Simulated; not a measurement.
# Zr3Si2: vacancy-rich cells, part 2 of 3

Aim: for Zr3Si2, take atoms out of a supercell and find what the vacancies cost and do.

DFT PBE, scalar-relativistic, plane waves, PAW. The steps go on from the part before.

## 5. Single point of the final cell

input.yaml reads:

```yaml
crystal:
  lattice:
    - [0.000612, -0.000612, 7.352312]
    - [-0.039142, -7.107722, 3.676746]
    - [7.107988, 0.039142, 3.676746]
  atoms:
    - { symbol: Zr, position: [0.0006046916, 0.323783768, 0.1763637524] }
    - { symbol: Zr, position: [0.000561312, 0.6736324114, 0.8265975266] }
    - { symbol: Zr, position: [0.500563338, 0.673827459, 0.826387276] }
    - { symbol: Zr, position: [0.1751817393, 0.8298553856, 0.322004778] }
    - { symbol: Zr, position: [0.6791828211, 0.8168467189, 0.3280422927] }
    - { symbol: Zr, position: [0.3219707917, 0.1721321794, 0.6833421694] }
    - { symbol: Zr, position: [0.8259885217, 0.1781837495, 0.6703414731] }
    - { symbol: Zr, position: [0.9936715713, 0.0029032917, 0.0040353161] }
    - { symbol: Zr, position: [0.5009586978, 0.0032459961, 0.0016013086] }
    - { symbol: Zr, position: [0.0074150681, 0.4961715322, 0.4973137969] }
    - { symbol: Zr, position: [0.5002883645, 0.4985444119, 0.4969527929] }
    - { symbol: Si, position: [0.7517214946, 0.8782893768, 0.6221759938] }
    - { symbol: Si, position: [0.2494737383, 0.8779745565, 0.6218545993] }
    - { symbol: Si, position: [0.2628231204, 0.1233451233, 0.3755067958] }
    - { symbol: Si, position: [0.7383296631, 0.1246660074, 0.3768489245] }
    - { symbol: Si, position: [0.8721066808, 0.3785275828, 0.8779229151] }
    - { symbol: Si, position: [0.3738170824, 0.3788572369, 0.8782230372] }
    - { symbol: Si, position: [0.1290907132, 0.622289694, 0.1216337214] }
    - { symbol: Si, position: [0.6273301119, 0.6219478143, 0.121318283] }
basis:
  ecutwfc: 420
kpoints:
  mp_grid: { grid: [6, 5, 5] }
hamiltonian:
  xc: pbe
scf:
  occupations: { method: gaussian, width: 0.1 }
  n_extra_bands: 9
output:
  forces: true
  stress: true
  eigenvalues: true
  populations: true
  dos:
    method: { smearing: { sigma: 0.1, scheme: gaussian } }
    projected: true
    de: 0.02
  write_density: true
  write_potential: true
  elf: true
  volumetric_format: npy
```

Command:

```bash
$ dft run input.yaml --threads 4 --pin off --max-ram 9216MiB --backend cpu --events-out ev --progress --plain --runs-dir out
```

Log, shortened:

```text
Warning: RAYON_NUM_THREADS=4 ignored (pool sized by the plan → 4); use --threads N
scf.n_extra_bands = 9 over 82 filled bands (N_el = 164.0): the run solves 91 bands
[...]
Pseudopotentials: kind: paw
Pseudopotential: Zr, paw, valence charge 12, recommended cutoff 420 eV (normal), Zr.paw
Pseudopotential: Si, paw, valence charge 4, recommended cutoff 420 eV (normal), Si.paw
Functional definition: PBE
[...]
Crystal: 19 atoms, lattice volume = 371.407 Å³
[...]
  site symbol       q [e]
     0     Zr     11.7210
     1     Zr     11.7137
     2     Zr     11.6931
     3     Zr     11.7172
     4     Zr     11.7473
     5     Zr     11.7472
     6     Zr     11.7172
     7     Zr     11.6822
     8     Zr     11.6833
     9     Zr     11.6821
    10     Zr     11.6833
    11     Si      4.2693
    12     Si      4.2693
    13     Si      4.2873
    14     Si      4.2872
    15     Si      4.2741
    16     Si      4.2745
    17     Si      4.2741
    18     Si      4.2745
  spilling = 0.006109 (of n_electrons = 164.000000)
```

Run time: 77 s. Hardware: 4 threads of Intel Xeon 6975P-C (Granite Rapids), shared host; peak memory 2.2 GiB.

Site by site:

```
atom  Löwdin electrons
 Zr1             11.72
 Zr2             11.71
 Zr3             11.69
 Zr4             11.72
 Zr5             11.75
 Zr6             11.75
 Zr7             11.72
 Zr8             11.68
 Zr9             11.68
Zr10             11.68
Zr11             11.68
Si12              4.27
Si13              4.27
Si14              4.29
Si15              4.29
Si16              4.27
Si17              4.27
Si18              4.27
Si19              4.27
```

The Löwdin counts miss 1.00 of the 164 electrons, which the atomic orbitals do not span, so they are no charges.

States per atom in windows of 1 eV from the Fermi level (dos.tsv, pdos.tsv; Gaussians of 0.1 eV), as far up as the solved bands hold all states:

```
from  to  total  Zr 4d  Si 3p  Si 3s  Zr 5s  Zr 4p
  -8  -7  0.021  0.003  0.003  0.010  0.004  0.000
  -7  -6  0.386  0.090  0.044  0.204  0.036  0.008
  -6  -5  0.014  0.004  0.002  0.008  0.000  0.000
  -5  -4  0.191  0.048  0.096  0.005  0.033  0.003
  -4  -3  0.449  0.139  0.225  0.015  0.054  0.007
  -3  -2  0.724  0.283  0.363  0.017  0.040  0.013
  -2  -1  0.877  0.500  0.309  0.009  0.032  0.012
  -1   0  0.889  0.695  0.122  0.007  0.031  0.007
```

The projections are the largest ones alone and need not add up to the total; deeper states lie under the table's range.

Axes a, b and c in the maps are those of this run's conventional cell (a, b, c = 12.407, 10.107, 7.352 Å).

Density in a lattice plane of the grid's cell (edges 12.41 and 7.35 Å, at 0.246 of the third edge), which holds Zr and Si.

Ten even steps from ' ' (0.08 e/Å³) to '@' (3.84 e/Å³):
```
  ..####..                                      
..@@%%##              ....                      
==@@**            ..##@@==                      
....              %%%%@@..                      
                ::%%##..                        
      ..                                        
  ..##%%::                                      
..@@%%%%              ....                      
==@@##..            **@@==                      
....              ##%%@@..                      
                ..##**..                        
                                                
```
Columns run along the first of these edges and rows up along the second, over one cell in 24 and 12 even steps from the bottom left corner. Atoms in the plane (fractional): Zr at (0.08, 0.33), Zr at (0.07, 0.82), Zr at (0.43, 0.18), Zr at (0.42, 0.67), Si at (0.63, 0.13), Si at (0.63, 0.63), Si at (0.87, 0.87), Si at (0.87, 0.37).

ELF in the same plane.

Ten even steps from ' ' (0.09) to '@' (0.81):
```
::==@@@@==..++++--::::::--++##++::::--##**----%%
==%%..@@..++####++..  --==  ..++####%%%%::::##==
@@%%@@..--##%%##::::@@%%@@  ##@@**%%@@%%**%%**  
==--  ::++####==::@@  %%--++%%--::%%%%####++..  
--::::..::==++..++@@@@----%%--::**##==----++**==
##::  ::....--......  ::##%%##%%##--::--##%%##%%
----@@@@++..++==::::::::--==**==----++##**::--%%
==%%  @@::==%%##++::  --==  ..++####%%%%::--%%++
@@@@@@::::##%%##--..@@%%@@  **%%**%%@@%%**@@**  
----  ::++####++..@@..%%====##::::%%%%####++..  
--::::::--++++..==@@@@----%%----**##--::::++##++
##::  ......--......  ::##%%%%@@##..  ::##@@%%%%
```
Columns run along the first of these edges and rows up along the second, over one cell in 24 and 12 even steps from the bottom left corner. Atoms in the plane (fractional): Zr at (0.08, 0.33), Zr at (0.07, 0.82), Zr at (0.43, 0.18), Zr at (0.42, 0.67), Si at (0.63, 0.13), Si at (0.63, 0.63), Si at (0.87, 0.87), Si at (0.87, 0.37).

Both are smooth fields of the valence electrons: close to the nuclei they are not physical.

Outside the cores ELF peaks at 0.84 beside Si, off the lines to its neighbours, 1.1 Å from Si; 0.83 on the Si–Zr line, 1.1 Å from Si; 0.80 on the Si–Si line, 1.2 Å from Si.

In this step's main run the largest force is 0.15 eV/Å and the pressure 0.0 GPa.

Neighbours within 1.2 times the sum of the covalent radii:

```
atom → neighbour  mean count  mean length (Å)  spread (Å)
         Zr → Zr        9.64             3.43        0.23
         Zr → Si        5.27             2.81        0.04
         Si → Zr        7.25             2.81        0.04
         Si → Si        1.00             2.46        0.03
```

Coordination numbers: Zr 13-fold × 4, 15-fold × 1, 16-fold × 5, 17-fold × 1; Si 8-fold × 6, 9-fold × 2.

```
energy a vacancy, Zr to its standard state (eV) : 4.12
cell volume over the perfect cell's (ratio)     : 0.991
gap on the mesh (eV)                            : 0.00
mean shift from the ideal sites (Å)             : 0.04
```

## 6. Cell: 3 of 12 Zr atoms taken out at random

From a supercell with 12 Zr sites, 3 are emptied at random; the cell stays neutral and all atoms are shaken by 0.02 Å.

The cell holds 9 Zr, 8 Si: a = 7.390 Å, b = 8.023 Å, c = 8.023 Å, α = 77.75°, β = 62.58°, γ = 62.58°.

## 7. Relaxation without symmetry, coarse mesh

Cell and atoms move without symmetry, on a coarse mesh with loose thresholds.

input.yaml reads:

```yaml
crystal:
  lattice:
    - [0.0, 0.0, 7.3897020729]
    - [0.0, -7.1214626969, 3.6948510365]
    - [7.1214626969, 0.0, 3.6948510365]
  atoms:
    - { symbol: Zr, position: [0.4956515799, 0.330984312, 0.1739087329] }
    - { symbol: Zr, position: [0.0040142056, 0.322741795, 0.1711324764] }
    - { symbol: Zr, position: [0.1710270129, 0.826926456, 0.3298939474] }
    - { symbol: Zr, position: [0.6715310989, 0.8281421256, 0.322603128] }
    - { symbol: Zr, position: [0.3275468326, 0.1750376729, 0.6753235629] }
    - { symbol: Zr, position: [0.9981153603, 0.990721103, 0.0038438104] }
    - { symbol: Zr, position: [0.4942466002, 0.0021257239, 0.0055466] }
    - { symbol: Zr, position: [0.0004753532, 0.4968725433, 0.497836742] }
    - { symbol: Zr, position: [0.5037945403, 0.5028740998, 0.4966997392] }
    - { symbol: Si, position: [0.7524943149, 0.8785236751, 0.6213381639] }
    - { symbol: Si, position: [0.2512379325, 0.8767879223, 0.6222726737] }
    - { symbol: Si, position: [0.2474887546, 0.1245478074, 0.3754779014] }
    - { symbol: Si, position: [0.744821218, 0.1215383922, 0.3783373544] }
    - { symbol: Si, position: [0.8729749725, 0.3768607505, 0.8729308402] }
    - { symbol: Si, position: [0.3693791065, 0.3784689713, 0.8801431757] }
    - { symbol: Si, position: [0.1282114225, 0.623797678, 0.1198433286] }
    - { symbol: Si, position: [0.6319057555, 0.6237622562, 0.1229732328] }
  symmetry: { detect: false }
basis:
  ecutwfc: 420
kpoints:
  mp_grid: { grid: [2, 2, 2], shift: [0.5, 0.5, 0.5] }
hamiltonian:
  xc: pbe
scf:
  occupations: { method: gaussian, width: 0.1 }
  lower_state_search: "off"
output:
  forces: true
  stress: true
  eigenvalues: true
relax:
  adjacent_minimum: "off"
  f_tol: 0.04
  max_steps: 50
  cell: { stress_tol: 0.3 }
```

Command:

```bash
$ dft run input.yaml --threads 4 --pin off --max-ram 9216MiB --backend cpu --events-out ev --progress --plain --runs-dir out
```

Log, shortened:

```text
Warning: RAYON_NUM_THREADS=4 ignored (pool sized by the plan → 4); use --threads N
[...]
[... 4 set-up lines as earlier in the session ...]
[...]
Crystal: 17 atoms, lattice volume = 374.770 Å³
[...]
relax step  23: F+E_penalty+E_count = -42749.94087900 eV  Δ(F+E_penalty+E_count) = -4.796e-3 eV  max|allowed force component| = 1.924e-1 eV/Å  Δτ_max = 0.2000 Å  P = -0.185 GPa  Ω = 332.393 Å³  energy of the carried Pulay correction = +5.899e-3 eV  (6 SCF iters, dr2 threshold 1.70e-6 eV, accepted)
```

(Part 2 of 3 ends here.)
